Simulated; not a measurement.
# AlCo (Pm-3m): cell relaxations under several functionals in Python

A script is to give cell relaxations under several functionals; the system is AlCo (Pm-3m).

Computed with an electronic-structure code, driven from Python. The levels of theory stand in the script.

### 1 The system

Symmetry: Pm-3m, No. 221, cubic system. Conventional cell: a = 2.819 Å, b = 2.819 Å, c = 2.819 Å, α = 90.00°, β = 90.00°, γ = 90.00°. Around Al (site symmetry m-3m) lie 8 Co at 2.44 Å. Around Co (site symmetry m-3m) lie 8 Al at 2.44 Å.

Input file POSCAR:

```text
AlCo
1.0
   2.81940321    0.00000000    0.00000000
   0.00000000    2.81940321    0.00000000
   0.00000000    0.00000000    2.81940321
Al Co
1 1
Direct
   0.00000000    0.00000000    0.00000000
   0.50000000    0.50000000    0.50000000
```

### 2 Script

Input file lattice_alco.py:

```python
import dft as az
from ase.io import read
import numpy as np

KMESH = (14, 14, 14)
FILLING = 'fermi_dirac'
ECUT = 550

def edges_and_angles(cell):
    cell = np.asarray(cell)
    a, b, c = np.linalg.norm(cell, axis=1)
    cosines = cell[1] @ cell[2] / (b * c), cell[0] @ cell[2] / (a * c), cell[0] @ cell[1] / (a * b)
    return (a, b, c, *np.degrees(np.arccos(cosines)))

atoms = read('POSCAR', format='vasp')
alco = az.Crystal.from_ase(atoms).moments(Co=2.5)

base = (
    alco.calculation()
    .kpoints(*KMESH)
    .occupations(FILLING)
    .basis(ECUT)
    .spin('collinear')
    .relax(cell=True, max_steps=40)
)

levels = [('rpbe', 'none'), ('pbe', 'd4'), ('r2scan', 'none'), ('pbesol', 'none')]
print('level            a       b       c    alpha   beta  gamma  V/atom  steps')
for name, dispersion in levels:
    seen = []
    run = base.functional(name, dispersion=dispersion).session().plan()
    outcome = run.execute(on_event=lambda e: seen.append(e) if e['event'] == 'relax_step' else None)
    cell = outcome.lattice.cell_ang
    label = name if dispersion == 'none' else f'{name}+{dispersion}'
    print('{:13s} {:7.4f} {:7.4f} {:7.4f} {:6.2f} {:6.2f} {:6.2f}'.format(label, *edges_and_angles(cell)), f'{abs(np.linalg.det(cell)) / len(outcome.lattice.sites):7.3f} {len(seen):5d}')
```

### 3 The calls as engine input

The engine receives this input (first run):

```yaml
crystal:
  lattice:
    - [2.81940321, 0.0, 0.0]
    - [0.0, 2.81940321, 0.0]
    - [0.0, 0.0, 2.81940321]
  atoms:
    - { symbol: Al, position: [0.0, 0.0, 0.0] }
    - { symbol: Co, position: [0.5, 0.5, 0.5] }
basis:
  ecutwfc: 550.0
kpoints:
  mp_grid:
    grid: [14, 14, 14]
hamiltonian:
  xc: rpbe
  dispersion: none
magnetization:
  spin_polarized: true
  per_species:
    Co: 2.5
scf:
  occupations:
    method: fermi_dirac
relax:
  max_steps: 40
  cell: {}
```

### 4 Launch

The run is started by

```
$ python lattice_alco.py
```

What it wrote:

```text
level            a       b       c    alpha   beta  gamma  V/atom  steps
RunWarning: the starting moments were not kept: the SCF closed with an absolute magnetisation of 3.0e-6 μB, where they sum to 2.5 μB in size (1 site). That is at most 0.1 of that sum. Measured as dr2_m measures the in/out step, that magnetisation stands 1.5e-11 eV from none, at or under the dr2_threshold of 1.0e-7 eV: [...]
rpbe           2.8747  2.8747  2.8747  90.00  90.00  90.00  11.878     5
pbe+d4         2.8230  2.8230  2.8230  90.00  90.00  90.00  11.249     4
r2scan         2.8248  2.8248  2.8248  90.00  90.00  90.00  11.271     4
pbesol         2.8234  2.8234  2.8234  90.00  90.00  90.00  11.253     4
```

(Warnings from the package without file and line, shortened, repeats left out.)

Wall time 2 min (1 thread of AMD EPYC 7R43 (Zen 3), shared host); peak memory 0.65 GiB.

### 5 The runs side by side

From the records of these 4 runs:

| run | functional | dispersion | energy (eV/atom) | final volume (Å³/atom) | pressure (GPa) | moment (μB/cell) | SCF cycles in all | CPU time (s) |
| --- | --- | --- | --- | --- | --- | --- | --- | --- |
| 1 | rpbe | none | -2836.3103 | 11.88 | 0.03 | 0.00 | 51 | 29 |
| 2 | pbe | d4 | -2832.8728 | 11.25 | 0.00 | 0.00 | 36 | 22 |
| 3 | r2scan | none | -2836.5174 | 11.27 | 0.00 | 0.11 | 51 | 49 |
| 4 | pbesol | none | -2809.3949 | 11.25 | 0.01 | 0.00 | 35 | 21 |

Energies are free energies F = E - TS of the smeared occupations. Totals hang on method, basis and potentials, so only like runs compare.

### 6 The relaxation of run 1, step by step

Relaxation path:

```
step  energy from step 1 (eV/cell)  largest force component (eV/Å)  pressure (GPa)  volume (Å³)
   1                        0.0000                          0.0000           11.13        22.41
   2                       -0.0351                          0.0000            4.79        23.13
   3                       -0.0441                          0.0000            0.41        23.70
   4                       -0.0442                          0.0000            0.02        23.76
   5                       -0.0445                          0.0000            0.03        23.76
```

Step 1 is the start. Step 5 repeats the geometry before it on a plane-wave basis chosen anew for that cell, so its energy need not be comparable with the rows above.

|  | before | after | change |
| --- | --- | --- | --- |
| a (Å) | 2.819 | 2.875 | +2.0 % |
| b (Å) | 2.819 | 2.875 | +2.0 % |
| c (Å) | 2.819 | 2.875 | +2.0 % |
| volume (Å³/atom) | 11.21 | 11.88 | +6.0 % |
| shortest distance (Å) | 2.442 | 2.490 | +2.0 % |
| space group (0.01 Å) | Pm-3m | Pm-3m | same |

Forces and stress were held to the start's 48 operations: a distortion of lower symmetry was not tested.

### 7 Path of the relaxation of run 4

Relaxation path:

| step | E - E(step 1) (eV/cell) | largest force component (eV/Å) | pressure (GPa) | volume (Å³) |
| --- | --- | --- | --- | --- |
| 1 | 0.0000 | 0.0000 | 0.83 | 22.41 |
| 2 | -0.0002 | 0.0000 | 0.37 | 22.46 |
| 3 | -0.0002 | 0.0000 | 0.01 | 22.51 |
| 4 | -0.0002 | 0.0000 | 0.01 | 22.51 |

Step 1 is the start. Step 4 repeats the geometry before it on a plane-wave basis chosen anew for that cell, so its energy need not be comparable with the rows above.

|  | before | after | change |
| --- | --- | --- | --- |
| a (Å) | 2.819 | 2.823 | +0.1 % |
| b (Å) | 2.819 | 2.823 | +0.1 % |
| c (Å) | 2.819 | 2.823 | +0.1 % |
| volume (Å³/atom) | 11.21 | 11.25 | +0.4 % |
| shortest distance (Å) | 2.442 | 2.445 | +0.1 % |
| space group (0.01 Å) | Pm-3m | Pm-3m | same |

The run keeps the 48 symmetry operations of the start, so it could not have lowered the symmetry.

### 8 Outcome

| quantity | value |
| --- | --- |
| runs compared | 4 |
| relaxed volume | 11.25 (pbe d4) to 11.88 Å³/atom (rpbe) |

**Reading.** From smallest to largest: PBE+D4 (11.25 Å³ an atom, +0.4 % against the start), PBEsol (11.25 Å³ an atom, +0.4 % against the start), r2SCAN (11.27 Å³ an atom, +0.6 % against the start) and RPBE (11.88 Å³ an atom, +6.0 % against the start). The spread is 5.6 % in volume. In run 1, over 3 moves the cell grew by 6.0 % in volume, and the space group stayed Pm-3m. In run 4, over 2 moves the cell grew by 0.4 % in volume, and the space group stayed Pm-3m. Caveats:
- The SCF didn't keep the moments it started from (some shrank, vanished or turned); what is printed is the state reached.
- Forces vanish by symmetry, so the ions can't move, and the end may be a saddle.
- r2SCAN tends to overestimate the moments of itinerant magnets.
- The structure comes from a database of computed cells and needn't be a stable or known phase. The starting moments were not kept in at least one run, so it stands on a weaker or other magnetic state than the one typed.
